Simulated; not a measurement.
# TiO2: In on a Ti site, part 3 of 3

What does In on a Ti site do to the electrons of TiO2 (P1 host)? The defect is relaxed in a supercell and its densities are compared with the perfect crystal's.

DFT PBE, scalar-relativistic, plane waves, PAW. Earlier steps stand in the parts before.

### 5 Energy-resolved densities of the defect cell

The input, input.yaml:

```yaml
crystal:
  lattice:
    - [8.904794, 0.0, 0.0]
    - [0.000416, 9.415214, 0.0]
    - [1.48357, 0.242353, 7.083465]
  atoms:
    - { symbol: In, position: [0.2176249043, 0.2516475435, 0.7014758836] }
    - { symbol: Ti, position: [0.2212041884, 0.7552785283, 0.6831312332] }
    - { symbol: Ti, position: [0.5567539165, 0.274378975, 0.6759462727] }
    - { symbol: Ti, position: [0.5540895042, 0.7572248457, 0.684543279] }
    - { symbol: Ti, position: [0.8870541555, 0.2742109672, 0.6770034088] }
    - { symbol: Ti, position: [0.8868431189, 0.7516028506, 0.6853355401] }
    - { symbol: Ti, position: [0.1150243515, 0.2384534768, 0.3175754539] }
    - { symbol: Ti, position: [0.1143118438, 0.7466913153, 0.3235844567] }
    - { symbol: Ti, position: [0.4481618082, 0.2357849058, 0.3179813495] }
    - { symbol: Ti, position: [0.4506618286, 0.7475998514, 0.3187971315] }
    - { symbol: Ti, position: [0.7828412068, 0.2261421936, 0.3139232813] }
    - { symbol: Ti, position: [0.7798938452, 0.7479081053, 0.3197824798] }
    - { symbol: Ti, position: [0.0034374561, -0.0040779467, -0.0094097353] }
    - { symbol: Ti, position: [8.2579e-06, 0.5011240931, 0.0147061825] }
    - { symbol: Ti, position: [0.3360406873, 0.0030527383, 0.000431659] }
    - { symbol: Ti, position: [0.3318652057, 0.5029843521, 0.0106926803] }
    - { symbol: Ti, position: [0.6703842447, 0.0059995292, -0.0175085339] }
    - { symbol: Ti, position: [0.6658704409, 0.4986179692, 0.0129441219] }
    - { symbol: O, position: [0.1869971692, 0.41843816, 0.8866628218] }
    - { symbol: O, position: [0.1914757286, 0.9091324667, 0.8689714087] }
    - { symbol: O, position: [0.5216176911, 0.4120344136, 0.8733422641] }
    - { symbol: O, position: [0.5241481248, 0.9030208224, 0.8744503673] }
    - { symbol: O, position: [0.8571680106, 0.4120927677, 0.8722660648] }
    - { symbol: O, position: [0.8533994279, 0.9014514626, 0.8734057586] }
    - { symbol: O, position: [0.0686179132, 0.3568843914, 0.5348758137] }
    - { symbol: O, position: [0.0759167724, 0.8529455596, 0.5522327073] }
    - { symbol: O, position: [0.4223365348, 0.3562495749, 0.5359459126] }
    - { symbol: O, position: [0.410342122, 0.8534208025, 0.5506364033] }
    - { symbol: O, position: [0.7444733859, 0.3565987636, 0.5430023306] }
    - { symbol: O, position: [0.7431429884, 0.8527803705, 0.5510328211] }
    - { symbol: O, position: [0.3045970658, 0.3461758061, 0.1934004471] }
    - { symbol: O, position: [0.3017994463, 0.8481054044, 0.1984710921] }
    - { symbol: O, position: [0.6380688671, 0.3422938993, 0.1889402691] }
    - { symbol: O, position: [0.6354964, 0.8471268672, 0.1972605678] }
    - { symbol: O, position: [0.965894296, 0.3441051457, 0.1918878472] }
    - { symbol: O, position: [0.9687872552, 0.8477297785, 0.1975108489] }
    - { symbol: O, position: [0.0091203081, 0.1464204714, 0.8088998856] }
    - { symbol: O, position: [0.0336477422, 0.6552557148, 0.8100577831] }
    - { symbol: O, position: [0.3900283283, 0.1478245672, 0.8112284759] }
    - { symbol: O, position: [0.366850008, 0.6559143724, 0.8096187228] }
    - { symbol: O, position: [0.7017125218, 0.1563619604, 0.8022809482] }
    - { symbol: O, position: [0.7000554859, 0.6516068546, 0.8062299202] }
    - { symbol: O, position: [0.2612003044, 0.1410954283, 0.434056633] }
    - { symbol: O, position: [0.2590837278, 0.6492151419, 0.4558973215] }
    - { symbol: O, position: [0.5951535086, 0.1457339972, 0.4505298166] }
    - { symbol: O, position: [0.5925076435, 0.6492568169, 0.4543867657] }
    - { symbol: O, position: [0.9259775832, 0.1452594438, 0.4478314105] }
    - { symbol: O, position: [0.925801171, 0.648651657, 0.4546921004] }
    - { symbol: O, position: [0.1466849818, 0.0961406395, 0.1159915175] }
    - { symbol: O, position: [0.1451295349, 0.5962385939, 0.1380644913] }
    - { symbol: O, position: [0.4845085, 0.08894913, 0.1288811714] }
    - { symbol: O, position: [0.481422577, 0.5946534652, 0.1349393366] }
    - { symbol: O, position: [0.8116062965, 0.0873335832, 0.1289628892] }
    - { symbol: O, position: [0.8101634423, 0.5947641284, 0.1347233666] }
magnetization:
  spin_polarized: true
basis:
  ecutwfc: 420
  fft_grid_basis: typed
kpoints:
  mp_grid: { grid: [2, 1, 2] }
hamiltonian:
  xc: pbe
  pseudopotentials: { kind: paw }
scf:
  occupations: { method: gaussian, width: 0.05 }
  n_extra_bands: 20
output:
  forces: true
  stress: false
  eigenvalues: true
  bader: false
  write_density: false
  volumetric_format: npy
  populations: true
  band_densities:
    - { e_range: [-0.25, 0.25] }
    - { e_range: [-1.2, 0.0] }
    - { e_range: [0.0, 1.2] }
  dos:
    e_range: [-30, 8]
    de: 0.02
    method: { smearing: { sigma: 0.03, scheme: gaussian } }
    projected: { site_lists: { In: [In], O: [O], Ti: [Ti] } }
checkpoint:
  read: start.run
  write: ck
  compress: false
  write_wavefunctions: false
  write_every: 100000
```

On the command line:

```sh
$ dft run input.yaml --threads 8 --pin off --max-ram 16384MiB --backend cpu --events-out ev --progress --plain --runs-dir out
```

Standard output (excerpt; [...] marks lines left out):

```text
Warning: checkpoint.read: spin seed differs: saved c599bd583578…, current fabeab18c3a5…; the loaded state replaces the seed-built initial guess (but the starting_ns of a DFT+U solve that opens without the state's occupation matrices), so the run may converge into the producing seed's [...]
Warning: RAYON_NUM_THREADS=8 ignored (pool sized by the plan → 8); use --threads N
scf.n_extra_bands = 20 over 217 filled bands (N_el = 433.0): the run solves 237 bands
[...]
Pseudopotentials: kind: paw
Pseudopotential: In, paw, valence charge 13, recommended cutoff 420 eV (normal), In.paw
[...]
    46      O      6.5952     0.0000
    47      O      6.6045     0.0000
    48      O      6.6525     0.0000
    49      O      6.6383     0.0000
    50      O      6.6279     0.0000
    51      O      6.6421     0.0000
    52      O      6.6242     0.0000
    53      O      6.6422     0.0000
  spilling = 0.003440 (of n_electrons = 433.000000)
--- Band densities, each state counted as filled ---
  window                                       electrons  max residual (eV)  cut levels
  e_range: [-0.25, 0.25]             3.250000 + 3.250000             1.3e-6           0
  e_range: [-1.2, 0]               24.250000 + 24.250000             1.9e-6           0
  e_range: [0, 1.2]                  0.500000 + 0.500000             9.3e-7           0
```

Wall time 63 s (8 threads of Intel Xeon Platinum 8488C (Sapphire Rapids), shared host); peak memory 6.2 GiB.

A state near the Fermi level.

- The state is spread through the supercell, as for a shallow or band-like state: about 15 % lies on the atoms within 3.2 Å of the site, which are 20 % of all atoms.
- Its character is O 2p (over 95 %).
- The perfect supercell's gap is 2.3 eV at this level.

### 6 The defect with charge -1

input.yaml: that of step 5 with these lines changed.

```diff
@@ -6,3 +6,3 @@
   atoms:
-    - { symbol: In, position: [0.2176249043, 0.2516475435, 0.7014758836] }
+    - { symbol: In, position: [0.2176249043, 0.2516475435, 0.7014758836], spin: 0.2 }
     - { symbol: Ti, position: [0.2212041884, 0.7552785283, 0.6831312332] }
@@ -24,3 +24,3 @@
     - { symbol: Ti, position: [0.6658704409, 0.4986179692, 0.0129441219] }
-    - { symbol: O, position: [0.1869971692, 0.41843816, 0.8866628218] }
+    - { symbol: O, position: [0.1869971692, 0.41843816, 0.8866628218], spin: 0.2 }
     - { symbol: O, position: [0.1914757286, 0.9091324667, 0.8689714087] }
@@ -30,5 +30,5 @@
     - { symbol: O, position: [0.8533994279, 0.9014514626, 0.8734057586] }
-    - { symbol: O, position: [0.0686179132, 0.3568843914, 0.5348758137] }
+    - { symbol: O, position: [0.0686179132, 0.3568843914, 0.5348758137], spin: 0.2 }
     - { symbol: O, position: [0.0759167724, 0.8529455596, 0.5522327073] }
-    - { symbol: O, position: [0.4223365348, 0.3562495749, 0.5359459126] }
+    - { symbol: O, position: [0.4223365348, 0.3562495749, 0.5359459126], spin: 0.2 }
     - { symbol: O, position: [0.410342122, 0.8534208025, 0.5506364033] }
@@ -42,5 +42,5 @@
     - { symbol: O, position: [0.9687872552, 0.8477297785, 0.1975108489] }
-    - { symbol: O, position: [0.0091203081, 0.1464204714, 0.8088998856] }
+    - { symbol: O, position: [0.0091203081, 0.1464204714, 0.8088998856], spin: 0.2 }
     - { symbol: O, position: [0.0336477422, 0.6552557148, 0.8100577831] }
-    - { symbol: O, position: [0.3900283283, 0.1478245672, 0.8112284759] }
+    - { symbol: O, position: [0.3900283283, 0.1478245672, 0.8112284759], spin: 0.2 }
     - { symbol: O, position: [0.366850008, 0.6559143724, 0.8096187228] }
@@ -48,3 +48,3 @@
     - { symbol: O, position: [0.7000554859, 0.6516068546, 0.8062299202] }
-    - { symbol: O, position: [0.2612003044, 0.1410954283, 0.434056633] }
+    - { symbol: O, position: [0.2612003044, 0.1410954283, 0.434056633], spin: 0.2 }
     - { symbol: O, position: [0.2590837278, 0.6492151419, 0.4558973215] }
@@ -62,2 +62,3 @@
   spin_polarized: true
+total_charge: -1
 basis:
@@ -72,3 +73,2 @@
   occupations: { method: gaussian, width: 0.05 }
-  n_extra_bands: 20
 output:
@@ -77,20 +77,5 @@
   eigenvalues: true
-  bader: false
-  write_density: false
+  bader: true
+  write_density: true
   volumetric_format: npy
   populations: true
-  band_densities:
-    - { e_range: [-0.25, 0.25] }
-    - { e_range: [-1.2, 0.0] }
-    - { e_range: [0.0, 1.2] }
-  dos:
-    e_range: [-30, 8]
-    de: 0.02
-    method: { smearing: { sigma: 0.03, scheme: gaussian } }
-    projected: { site_lists: { In: [In], O: [O], Ti: [Ti] } }
-checkpoint:
-  read: start.run
-  write: ck
-  compress: false
-  write_wavefunctions: false
-  write_every: 100000
```

On the command line:

```sh
$ dft run input.yaml --threads 8 --pin off --max-ram 16384MiB --backend cpu --events-out ev --progress --plain --runs-dir out
```

Standard output (excerpt; [...] marks lines left out):

```text
Warning: RAYON_NUM_THREADS=8 ignored (pool sized by the plan → 8); use --threads N
[...]
[... 5 set-up lines as earlier in the session ...]
[...]
Crystal: 54 atoms, lattice volume = 593.882 Å³
Basis set: ecut = 420 eV, 11597 PW (Γ), exchange–correlation on 120×128×100 points (8 copies of the dense FFT grid, shifted against one another)
[...]
WARN: the starting moments were not kept: the SCF closed with an absolute magnetisation of 2.4e-6 μB, where they sum to 1.4 μB in size (7 sites). That is at most 0.1 of that sum. Measured as dr2_m measures the in/out step, that magnetisation stands 2.6e-13 eV from none, at or under the [...]
    40      O     -1.1486     0.0019     0.0000
    41      O     -1.1613     0.0017     0.0000
    42      O     -1.1144     0.0022     0.0000
    43      O     -1.1074     0.0020     0.0000
    44      O     -1.1041     0.0021     0.0000
    45      O     -1.1066     0.0020     0.0000
    46      O     -1.1033     0.0021     0.0000
    47      O     -1.1103     0.0020     0.0000
    48      O     -1.1771     0.0017     0.0000
    49      O     -1.1572     0.0020     0.0000
    50      O     -1.1519     0.0019     0.0000
    51      O     -1.1609     0.0019     0.0000
    52      O     -1.1496     0.0022     0.0000
    53      O     -1.1606     0.0018     0.0000
  estimated error of the sums over rays = 6.4e-4 e
```

It took 75 s on 8 threads of Intel Xeon Platinum 8488C (Sapphire Rapids), shared host; peak memory 5.1 GiB.

### 7 Outcome

This closing draws on all 3 parts.

```
                                quantity                                    value
gap of the perfect supercell on its mesh                                  2.32 eV
                          neutral defect  moment 0.00 μB, largest force 0.04 eV/Å
                               charge -1  moment 0.00 μB, largest force 0.36 eV/Å
```

What this shows: The state is spread through the supercell, as for a shallow or band-like state: about 15 % lies on the atoms within 3.2 Å of the site, which are 20 % of all atoms. Its character is O 2p (over 95 %). In a cell this small the defect feels its images, so levels broaden into bands. A semilocal functional narrows the host's gap and tends to spread defect states.

Spin-orbit coupling is left out, though the cell holds In; it can move the gap.
